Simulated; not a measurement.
# La (Im-3m): cell relaxations under several functionals in Python

Wanted for La (Im-3m): cell relaxations under several functionals.

Program: an electronic-structure code, driven from Python. The levels of theory stand in the script. These are calculated values, not measurements.

### Step 1. Starting point

Symmetry: Im-3m, No. 229, cubic system. The conventional cell has a = 4.248 Å, b = 4.248 Å, c = 4.248 Å, α = 90.00°, β = 90.00°, γ = 90.00°. La (site symmetry m-3m) has 8 La at 3.68 Å in its first shell of neighbours.

The script reads la.xyz:

```xyz
1
Lattice="-2.12383107 2.12383107 2.12383107 2.12383107 -2.12383107 2.12383107 2.12383107 2.12383107 -2.12383107" Properties=species:S:1:pos:R:3 pbc="T T T"
La    0.00000000    0.00000000    0.00000000
```

### Step 2. The script

la.py

```python
# -*- coding: utf-8 -*-
'''How the lattice of La depends on the functional.'''

import logging
import sys

import dft as az
import numpy as np

logging.basicConfig(stream=sys.stdout, format='%(levelname)s %(message)s')
logger = logging.getLogger('calc')
logger.setLevel(logging.INFO)

KMESH = (9, 9, 9)
TOLERANCE = 1e-10
CUTOFF = 600

def edges_and_angles(cell):
    cell = np.asarray(cell)
    a, b, c = np.linalg.norm(cell, axis=1)
    cosines = cell[1] @ cell[2] / (b * c), cell[0] @ cell[2] / (a * c), cell[0] @ cell[1] / (a * b)
    return (a, b, c, *np.degrees(np.arccos(cosines)))


def main():
    structure = az.Crystal.from_extxyz('la.xyz')

    calc = (
        structure.calculation()
        .kpoints(*KMESH, center='gamma')  # the mesh must be finer for metals
        .scf(tolerance=TOLERANCE)
        .occupations(az.OccupationsMethod.FERMI_DIRAC)  # fractional filling near the Fermi level
        .basis(CUTOFF)
        .relax(cell=True, max_steps=40)
    )

    levels = [('pbesol', 'd3bj'), ('r2scan', 'd4'), ('lda', 'none')]
    logger.info('level            a       b       c    alpha   beta  gamma  V/atom  steps')
    for name, dispersion in levels:
        seen = []
        run = calc.functional(name, dispersion=dispersion).session().plan()
        done = run.execute(on_event=lambda e: seen.append(e) if e['event'] == 'relax_step' else None)
        cell = done.lattice.cell_ang
        label = name if dispersion == 'none' else f'{name}+{dispersion}'
        print('{:13s} {:7.4f} {:7.4f} {:7.4f} {:6.2f} {:6.2f} {:6.2f}'.format(label, *edges_and_angles(cell)), f'{abs(np.linalg.det(cell)) / len(done.lattice.sites):7.3f} {len(seen):5d}')


if __name__ == '__main__':
    main()
```

### Step 3. The run

Launch:

```console
$ python la.py
```

What it wrote:

```text
INFO level            a       b       c    alpha   beta  gamma  V/atom  steps
pbesol+d3bj    3.4456  3.4456  3.4456 109.47 109.47 109.47  31.489     5
r2scan+d4      3.6571  3.6571  3.6571 109.47 109.47 109.47  37.654     4
lda            3.4994  3.4994  3.4994 109.47 109.47 109.47  32.989     5
```

Wall time 26 s (1 thread of Arm Neoverse V1, shared host); peak memory 0.54 GiB.

### Step 4. The runs side by side

One row for each of the 3 runs:

```tsv
run	functional	dispersion	energy (eV/atom)	final volume (Å³/atom)	pressure (GPa)	SCF cycles in all	CPU time (s)
1	pbesol	d3bj	-6161.7519	31.49	-0.02	30	6.9
2	r2scan	d4	-6264.6899	37.65	0.00	25	11
3	lda	none	-6076.0527	32.99	-0.01	30	6.8
```

Energies are free energies F = E - TS of the smeared occupations. Totals hang on method, basis and potentials, so only like runs compare.

### Step 5. How the relaxation of run 1 went

Step by step:

```csv
step,E - E(step 1) (eV/cell),largest force component (eV/Å),pressure (GPa),volume (Å³)
1,0.0000,0.0000,-4.51,38.32
2,-0.0879,0.0000,-2.29,34.29
3,-0.1082,0.0000,0.50,30.94
4,-0.1090,0.0000,-0.02,31.49
5,-0.1090,0.0000,-0.02,31.49
```

Step 1 is the start. Step 5 repeats the geometry before it on a plane-wave basis chosen anew for that cell, so its energy need not be comparable with the rows above.

Lengths and angles in the start's conventional setting:

|  | before | after | change |
| --- | --- | --- | --- |
| a (Å) | 4.248 | 3.979 | -6.3 % |
| b (Å) | 4.248 | 3.979 | -6.3 % |
| c (Å) | 4.248 | 3.979 | -6.3 % |
| volume (Å³/atom) | 38.32 | 31.49 | -17.8 % |
| shortest distance (Å) | 3.679 | 3.446 | -6.3 % |
| space group (0.01 Å) | Im-3m | Im-3m | same |

The run keeps the 48 symmetry operations of the start, so it could not have lowered the symmetry.

### Step 6. The relaxation of run 3, step by step

Relaxation path:

| step | energy from step 1 (eV/cell) | largest force component (eV/Å) | pressure (GPa) | volume (Å³) |
| --- | --- | --- | --- | --- |
| 1 | 0.0000 | 0.0000 | -3.67 | 38.32 |
| 2 | -0.0566 | 0.0000 | -1.68 | 35.01 |
| 3 | -0.0674 | 0.0000 | 0.31 | 32.64 |
| 4 | -0.0677 | 0.0000 | -0.02 | 32.99 |
| 5 | -0.0677 | 0.0000 | -0.01 | 32.99 |

Step 1 is the start. Step 5 repeats the geometry before it on a plane-wave basis chosen anew for that cell, so its energy need not be comparable with the rows above.

Lengths and angles in the start's conventional setting:

|  | before | after | change |
| --- | --- | --- | --- |
| a (Å) | 4.248 | 4.041 | -4.9 % |
| b (Å) | 4.248 | 4.041 | -4.9 % |
| c (Å) | 4.248 | 4.041 | -4.9 % |
| volume (Å³/atom) | 38.32 | 32.99 | -13.9 % |
| shortest distance (Å) | 3.679 | 3.499 | -4.9 % |
| space group (0.01 Å) | Im-3m | Im-3m | same |

Forces and stress were held to the start's 48 operations: a distortion of lower symmetry was not tested.

### Step 7. Results

| quantity | value |
| --- | --- |
| runs compared | 3 |
| relaxed volume | 31.49 (pbesol d3bj) to 37.65 Å³/atom (r2scan d4) |

What this shows: From smallest to largest: PBEsol+D3BJ (31.49 Å³ an atom, -17.8 % against the start), LDA (32.99 Å³ an atom, -13.9 % against the start) and r2SCAN+D4 (37.65 Å³ an atom, -1.7 % against the start). The spread is 19.6 % in volume. In run 1, the volume shrank by 17.8 % over 3 moves, and the space group stayed Im-3m. In run 3, over 3 moves the cell shrank by 13.9 % in volume, and the space group stayed Im-3m. Caveats:
- The mesh is modest for a metal, so energies can be off by several to tens of meV an atom and pressures by half a GPa or more; differences at equal mesh fare better.
- Edges and angles that the script prints are those of the cell as typed, here a primitive one.
